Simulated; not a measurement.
# ScNH₂ (triplet): geometry optimisation

Where does this start of ScNH₂ (triplet) end when it is relaxed?

Method: UKS PBE0/def2-TZVP; program: unnamed code, Gaussian basis.

### 1 Where the work starts

4 atoms, charge 0, spin multiplicity 3.

Atoms are counted from 1 here; the program's logs count them from 0.

Bond lengths: Sc1–N2 2.105 Å, N2–H3 1.022 Å, N2–H4 1.022 Å. Angles: Sc1–N2–H3 126.3°, Sc1–N2–H4 126.3°, H3–N2–H4 107.4°.

The start was built by rule and, where that kept it together, relaxed with GFN2-xTB. Sticks and bond lists go by distance. 

### 2 The run

The input, in.yaml:

```yaml
crystal:
  periodic: [false, false, false]
  atoms:
    - {symbol: Sc, position_ang: [-0.573057, 0.000755, 0.000158]}
    - {symbol: N, position_ang: [1.531751, -0.002019, -0.000422]}
    - {symbol: H, position_ang: [2.137885, 0.820776, -0.003100]}
    - {symbol: H, position_ang: [2.135715, -0.826409, 0.001923]}
basis:
  gaussian: {orbitals: def2-TZVP}
magnetization: {spin_polarized: true, initial_magnetization: 2}
hamiltonian: {xc: pbe0}
relax: {f_tol: 0.004, max_steps: 80}
```

The run is started by

```sh
> dft run in.yaml --threads 1 --pin off --events-out ev --progress --plain --max-ram 2176MiB
```

Output (excerpt; [...] marks lines left out):

```text
Functional definition: PBE0
  name "PBE0"
  cite "Adamo & Barone, J. Chem. Phys. 110, 6158 (1999) doi:10.1063/1.478522"
  cite "Perdew, Burke & Ernzerhof, Phys. Rev. Lett. 77, 3865 (1996) doi:10.1103/PhysRevLett.77.3865"
  parent pbe
[...]
809 factors; integrals over basis functions are off by at most 3.1e-4 eV
[...]
mean field -22214.87371659 eV, -816.3815513023 hartree, gradient 1.3e-10 eV, S^2 2.002572; 6 other end points of the search recorded, 0 dependent functions left out
[...]
reference -22214.87375597 eV, -816.3815527496 hartree; 16, 14 occupied and 72, 74 virtual orbitals, 809 factors
relax step   1: F+E_penalty+E_count = -22214.87371659 eV  Δ(F+E_penalty+E_count) = +0.000e0 eV  max|allowed force component| = 1.577e0 eV/Å  Δτ_max = 0.0000 Å  (476 SCF iters, accepted)
[...]
relax step   3: F+E_penalty+E_count = -22214.97856918 eV  Δ(F+E_penalty+E_count) = -1.243e-4 eV  max|allowed force component| = 1.156e-2 eV/Å  Δτ_max = 0.0015 Å  (69 SCF iters, accepted)
[...]
relax step   4: F+E_penalty+E_count = -22214.97857337 eV  Δ(F+E_penalty+E_count) = -4.193e-6 eV  max|allowed force component| = 1.953e-3 eV/Å  Δτ_max = 0.0004 Å  (58 SCF iters, accepted)
809 factors; integrals over basis functions are off by at most 3.6e-4 eV
[...]
mean field -22214.97857337 eV, -816.3854047182 hartree, gradient 1.4e-6 eV, S^2 2.002308; 7 other end points of the search recorded, 0 dependent functions left out
[...]
reference -22214.97861324 eV, -816.3854061831 hartree; 16, 14 occupied and 72, 74 virtual orbitals, 809 factors
Total energy: -22214.97861324 eV, -816.3854061831 hartree
Atom 0 at    -0.481981     0.000635     0.000133 Å, force     0.000084    -0.000000    -0.000000 eV/Å
Atom 1 at     1.504773    -0.001983    -0.000415 Å, force    -0.001953     0.000003     0.000001 eV/Å
Atom 2 at     2.105827     0.813534    -0.003069 Å, force     0.000935    -0.000106     0.000000 eV/Å
Atom 3 at     2.103676    -0.819083     0.001910 Å, force     0.000935     0.000104    -0.000001 eV/Å
Dipole moment:    -0.214489     0.000283     0.000059 e Å
```

Run time: 72 s. Hardware: 1 thread of AMD EPYC 9R14, shared host; peak memory 0.27 GiB.

Step by step:

```
step  energy from step 1 (eV)  largest force component (eV/Å)
   1                   0.0000                          1.5766
   2                  -0.1047                          0.0686
   3                  -0.1049                          0.0116
   4                  -0.1049                          0.0020
```

Distances of close pairs at the start and the end, largest changes first:

```
  bond  before (Å)  after (Å)  change (Å)
Sc1–N2       2.105      1.987      -0.118
 N2–H3       1.022      1.013      -0.009
 N2–H4       1.022      1.013      -0.009
```

Mulliken charges at the end point, from the report:

```
atom  value (e)
 Sc1       0.43
  N2      -0.90
  H3       0.24
  H4       0.24
```

At the end: Bond lengths: Sc1–N2 1.987 Å, N2–H3 1.013 Å, N2–H4 1.013 Å. Angles: Sc1–N2–H3 126.3°, Sc1–N2–H4 126.3°, H3–N2–H4 107.4°.

### 3 Summary of results

```
                  quantity           value
                     steps               4
             energy gained        0.105 eV
shift from the start (rms)         0.053 Å
              total energy  -22214.9786 eV
             dipole moment          1.03 D
                      ⟨S²⟩           2.002
```

What this shows: The bonds of the start are those of the end. Sc1–N2 went from 2.105 to 1.987 Å. No vibrations were run, so this is a stationary point, not a proven minimum, and this spin need not be the ground state's.
